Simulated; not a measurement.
# CO on a W(110) slab cut from the Im-3m phase: a line through a two-coordinate scan

One line of a two-coordinate grid on CO on a W(110) slab cut from the Im-3m phase (12 atoms of substrate and one adsorbate in a 2 × 2 cell): height of C13 above the plane of W9 is varied, at position of C13 along the diagonal of the surface cell, from above W9 = 1.06 Å.

The COD cell was measured well above room temperature, so it is larger than a cold one.

Method: DFT PBE, scalar-relativistic, plane waves, PAW.

5 further runs of the same task are left out: 5 set aside as unsound or not needed.

## 1. The system as given

Symmetry: Cm, No. 8, monoclinic system. Conventional cell: a = 6.367 Å, b = 9.004 Å, c = 22.506 Å, α = 90.00°, β = 90.00°, γ = 90.00°. Around W (site symmetry m) lie 6 W at 2.70 to 2.76 Å. W (site symmetry 1) is surrounded by 6 W at 2.70 to 2.76 Å. W (site symmetry m) is surrounded by 8 W at 2.70 to 2.76 Å. W (site symmetry 1) is surrounded by 8 W at 2.70 to 2.76 Å. W (site symmetry m) has 1 C at 2.08 Å as nearest neighbours. Around W (site symmetry 1) lie 6 W at 2.70 to 2.76 Å and 1 C at 2.92 Å. Only part of the 11 independent sites is listed.

Coordinates:

```xyz
14
Lattice="5.5141 0.0000 0.0000 -1.8380 5.1987 0.0000 0.0000 0.0000 22.5060" Properties=species:S:1:pos:R:3 pbc="T T T"
W     0.9190    1.2997    4.0000
W     0.0000    3.8990    4.0000
W     3.6761    1.2997    4.0000
W     2.7570    3.8990    4.0000
W     0.0000    0.0000    6.1780
W    -0.9190    2.5994    6.1780
W     2.7570    0.0000    6.1780
W     1.8380    2.5994    6.1780
W     0.9190    1.2997    8.3560
W     0.0000    3.8990    8.3560
W     3.6761    1.2997    8.3560
W     2.7570    3.8990    8.3560
C     1.5317    2.1661   10.1460
O     1.5317    2.1661   11.2960
```

This is the geometry of the first run shown, built on a cell relaxed beforehand with the same method.

## 2. The scan

Atoms count from 1 in the order of the input.

CO is moved along a line over the surface and along the normal, above a rigid substrate.

The axes are (1) position of C13 along the diagonal of the surface cell, from above W9: 6 values from 0.00 to 2.65 Å, periodic; (2) height of C13 above the plane of W9: 7 values from 1.39 to 4.19 Å.

Nothing else is relaxed. Points are written as (first, second).

## 3. Grid point (1.06 Å, 1.79 Å)

A dipole layer in the vacuum cancels the field that periodic copies would set up if the slab's two faces differ.

Input file input.yaml:

```yaml
crystal:
  lattice:
    - [5.5140853208, 0.0, 0.0]
    - [-1.8380284403, 5.1987294965, 0.0]
    - [0.0, 0.0, 22.506005068]
  atoms:
    - { symbol: W, position: [0.25, 0.25, 0.177730343] }
    - { symbol: W, position: [0.25, 0.75, 0.177730343] }
    - { symbol: W, position: [0.75, 0.25, 0.177730343] }
    - { symbol: W, position: [0.75, 0.75, 0.177730343] }
    - { symbol: W, position: [0.0, 0.0, 0.2745058807] }
    - { symbol: W, position: [0.0, 0.5, 0.2745058807] }
    - { symbol: W, position: [0.5, 0.0, 0.2745058807] }
    - { symbol: W, position: [0.5, 0.5, 0.2745058807] }
    - { symbol: W, position: [0.25, 0.25, 0.3712789117] }
    - { symbol: W, position: [0.25, 0.75, 0.3712789117] }
    - { symbol: W, position: [0.75, 0.25, 0.3712789117] }
    - { symbol: W, position: [0.75, 0.75, 0.3712789117] }
    - { symbol: C, position: [0.4166666667, 0.4166666667, 0.4508132402] }
    - { symbol: O, position: [0.4166666667, 0.4166666667, 0.5019107138] }
basis:
  ecutwfc: 420
kpoints:
  mp_grid: { grid: [5, 5, 1] }
hamiltonian:
  xc: pbe
scf:
  occupations: { method: gaussian, width: 0.1 }
output:
  forces: true
  eigenvalues: true
efield:
  axis: 3
  dipole_correction: true
  ramp_width: 0.04
```

On the command line:

```sh
$ dft run input.yaml --threads 4 --pin off --max-ram 12288MiB --backend cpu --events-out ev --progress --plain --runs-dir out
```

Output (excerpt; [...] marks lines left out):

```text
Warning: RAYON_NUM_THREADS=4 ignored (pool sized by the plan → 4); use --threads N
[...]
Pseudopotentials: kind: paw
Pseudopotential: W, paw, valence charge 14, recommended cutoff 420 eV (normal), W.paw
Pseudopotential: C, paw, valence charge 4, recommended cutoff 420 eV (normal), C.paw
Pseudopotential: O, paw, valence charge 6, recommended cutoff 420 eV (normal), O.paw
Functional definition: PBE
[...]
Crystal: 14 atoms, lattice volume = 645.162 Å³
Basis set: ecut = 420 eV, 12587 PW (Γ), exchange–correlation on 80×80×320 points (8 copies of the dense FFT grid, shifted against one another)
Bands: 107, of which v1, the nominal top of the filled ones, is band 89 counted from 1 (88 counted from 0)
Symmetry: 2 space group operations
Space group: Cm (ITA 8), of the structure as read, at distance tolerance 8.6e-5 Å
k-points: 9 of 25 (time reversal used)
[...]
SCF iter   1: F=—  HF=-125424.153940 eV  |F-HF|=—  |Δ(HF+E_count)|=         —  Δρ=8.67e-3  dr2=2.90e0  ethr=1.77e-3  p=-0.161 e·Å  D=-4.51e-2 V/Å  ΔV_dip=1.01 eV  dr2_dipole=1.01e-1  V_vac-E_F(+/−)=6.11/5.09 eV  ⟨swp⟩=9.4  Hψ=4945  notcnv=0
[...]
SCF iter   9: F=-125423.955423 eV  HF=-125423.955422 eV  |F-HF|=7.71e-8  |Δ(HF+E_count)|=   1.73e-7  Δρ=2.11e-6  dr2=4.61e-8  ethr=5.62e-11  p=-0.124 e·Å  D=-3.49e-2 V/Å  ΔV_dip=0.79 eV  dr2_dipole=3.06e-10  V_vac-E_F(+/−)=5.66/4.87 eV  ⟨swp⟩=16.1  Hψ=5598  notcnv=0
[...]
SCF converged after 9 iterations
Free energy (F): -125423.955423 eV
[...]
E sigma→0 (E₀):  -125423.928143 eV
Entropy (-TS):   -0.054558 eV (-3.897 meV/atom)
Fermi energy:    3.322277 eV
Dipole field:    D = -0.034912 V/Å  (p = -0.124475 e·Å, saw-weighted, corrected)
Work function:   Φ+ = 5.6582 eV   Φ− = 4.8725 eV
Levels:          The Fermi level and band energies are counted from a zero that moves with the ramp; work functions are not
[...]
--- Forces (eV/Å), atoms counted from 1 ---
  atom   1  W      0.01035553     0.01464493     0.11755260
  atom   2  W     -0.13877571     0.03241577    -0.09979503
  atom   3  W      0.07682045    -0.12003373    -0.09979503
  atom   4  W      0.11378019     0.16090949     0.14391668
  atom   5  W     -0.30322966    -0.42883150    -0.73286065
  atom   6  W     -0.05424632    -0.09251935    -0.01873722
  atom   7  W     -0.06914597    -0.08198371    -0.01873722
  atom   8  W      0.12634138     0.17867369    -0.35852609
[...]
--- Band table (eV; the first three rows and the last of 9) ---
[...]
```

Run time: 20 s. Hardware: 4 threads of Arm Neoverse V1, shared host; peak memory 1.7 GiB.

This gives work function 5.66 eV (top face), 4.87 eV (bottom face); dipole along +c -0.124 e·Å per cell.

## 4. Changing settings: hubbard.sites [{species: W, l: d, u_eff: 5.0}], hubbard.double_counting fll, occupations.method methfessel_paxton, occupations.width 0.2, lower_state_search off

input.yaml: that of step 3 with these lines changed.

```diff
@@ -26,4 +26,6 @@
   xc: pbe
+  hubbard: { sites: [{ species: W, l: d, u_eff: 5.0 }], double_counting: fll }
 scf:
-  occupations: { method: gaussian, width: 0.1 }
+  occupations: { method: methfessel_paxton, width: 0.2 }
+  lower_state_search: "off"
 output:
```

On the command line:

```sh
$ dft run input.yaml --threads 4 --pin off --max-ram 12288MiB --backend cpu --events-out ev --progress --plain --runs-dir out
```

Output (excerpt; [...] marks lines left out):

```text
Warning: RAYON_NUM_THREADS=4 ignored (pool sized by the plan → 4); use --threads N
W: projections on atomic orbitals take those of the free atom [Kr 4d10 4f14] 5s2 5p6 5d4 6s2, of charge +0.00 (hamiltonian.pseudopotentials.projection_atoms); the dataset's partial waves leave at most 6.5e-5 of an orbital's norm unspanned inside its sphere
C: projections on atomic orbitals take those of the free atom [He] 2s2 2p2, of charge +0.00 (hamiltonian.pseudopotentials.projection_atoms); the dataset's partial waves leave at most 3.7e-9 of an orbital's norm unspanned inside its sphere
O: projections on atomic orbitals take those of the free atom [He] 2s2 2p4, of charge +0.00 (hamiltonian.pseudopotentials.projection_atoms); the dataset's partial waves leave at most 1.9e-8 of an orbital's norm unspanned inside its sphere
[...]
Pseudopotentials: kind: paw
[...]
Dipole field:    D = -0.034373 V/Å  (p = -0.122553 e·Å, saw-weighted, corrected)
Work function:   Φ+ = 5.4191 eV   Φ− = 4.6455 eV
Levels:          The Fermi level and band energies are counted from a zero that moves with the ramp; work functions are not
[...]
--- Forces (eV/Å), atoms counted from 1 ---
  atom   1  W      0.02349332     0.03322457    -0.25536082
  atom   2  W     -0.08928775    -0.00105589    -0.38507526
  atom   3  W      0.02876708    -0.08453326    -0.38507526
  atom   4  W      0.11443547     0.16183619    -0.21939855
  atom   5  W     -0.47727167    -0.67496406    -0.81438941
  atom   6  W      0.03376941    -0.05433928     0.10943007
  atom   7  W     -0.06248804     0.01372501     0.10943007
  atom   8  W      0.08749595     0.12373796    -0.24772281
[...]
--- Band table (eV; the first three rows and the last of 9) ---
[...]
Occupation matrices written to <dir>
```

Run time: 51 s. Hardware: 4 threads of Arm Neoverse V1, shared host; peak memory 2 GiB.

| run | ending | energy change | gap (eV) | force (eV/Å) | cycles | time |
| --- | --- | --- | --- | --- | --- | --- |
| step 3 | converged | 0 | 0.00 | 3.14 | 9 | 20 s |
| variant | converged | +5.16 eV/atom (σ→0) (U changed: no physical gain or loss) | 0.00 | 3.13 | 24 | 51 s |

Changing the Hubbard U, smearing and search for lower states moves the energy by +5.16 eV/atom (σ→0 values). The U term adds an energy of its own, so the shift says nothing about which run is better. Cost: 24 SCF cycles against 9, 51 s against 20 s.

## 5. Point (1.06 Å, 2.19 Å)

input.yaml: that of step 3 with these lines changed.

```diff
@@ -18,4 +18,4 @@
     - { symbol: W, position: [0.75, 0.75, 0.3712789117] }
-    - { symbol: C, position: [0.4166666667, 0.4166666667, 0.4508132402] }
-    - { symbol: O, position: [0.4166666667, 0.4166666667, 0.5019107138] }
+    - { symbol: C, position: [0.4166666667, 0.4166666667, 0.4685862745] }
+    - { symbol: O, position: [0.4166666667, 0.4166666667, 0.5196837481] }
 basis:
```

On the command line:

```sh
$ dft run input.yaml --threads 4 --pin off --max-ram 12288MiB --backend cpu --events-out ev --progress --plain --runs-dir out
```

Output (excerpt; [...] marks lines left out):

```text
[...]
SCF converged after 9 iterations
Free energy (F): -125423.303496 eV
[...]
E sigma→0 (E₀):  -125423.270861 eV
Entropy (-TS):   -0.065270 eV (-4.662 meV/atom)
Fermi energy:    3.520934 eV
Dipole field:    D = -0.011659 V/Å  (p = -0.041568 e·Å, saw-weighted, corrected)
Work function:   Φ+ = 5.1531 eV   Φ− = 4.8907 eV
Levels:          The Fermi level and band energies are counted from a zero that moves with the ramp; work functions are not
[...]
--- Forces (eV/Å), atoms counted from 1 ---
  atom   1  W      0.03223301     0.04558435     0.02242850
  atom   2  W     -0.11990166     0.01909504    -0.05653201
  atom   3  W      0.05797019    -0.10667935    -0.05653201
  atom   4  W      0.05902413     0.08347273     0.06892336
  atom   5  W     -0.20327451    -0.28747357    -0.30960142
  atom   6  W     -0.02206776    -0.07341724    -0.06674472
  atom   7  W     -0.06186251    -0.04527810    -0.06674472
  atom   8  W      0.08025349     0.11349558    -0.22059283
[...]
--- Band table (eV; the first three rows and the last of 9) ---
[...]
```

It took 19 s on 4 threads of Arm Neoverse V1, shared host; peak memory 1.7 GiB.

Read from this run: work function 5.15 eV (top face), 4.89 eV (bottom face); dipole along +c -0.042 e·Å per cell.

[end of part 1 of 2]
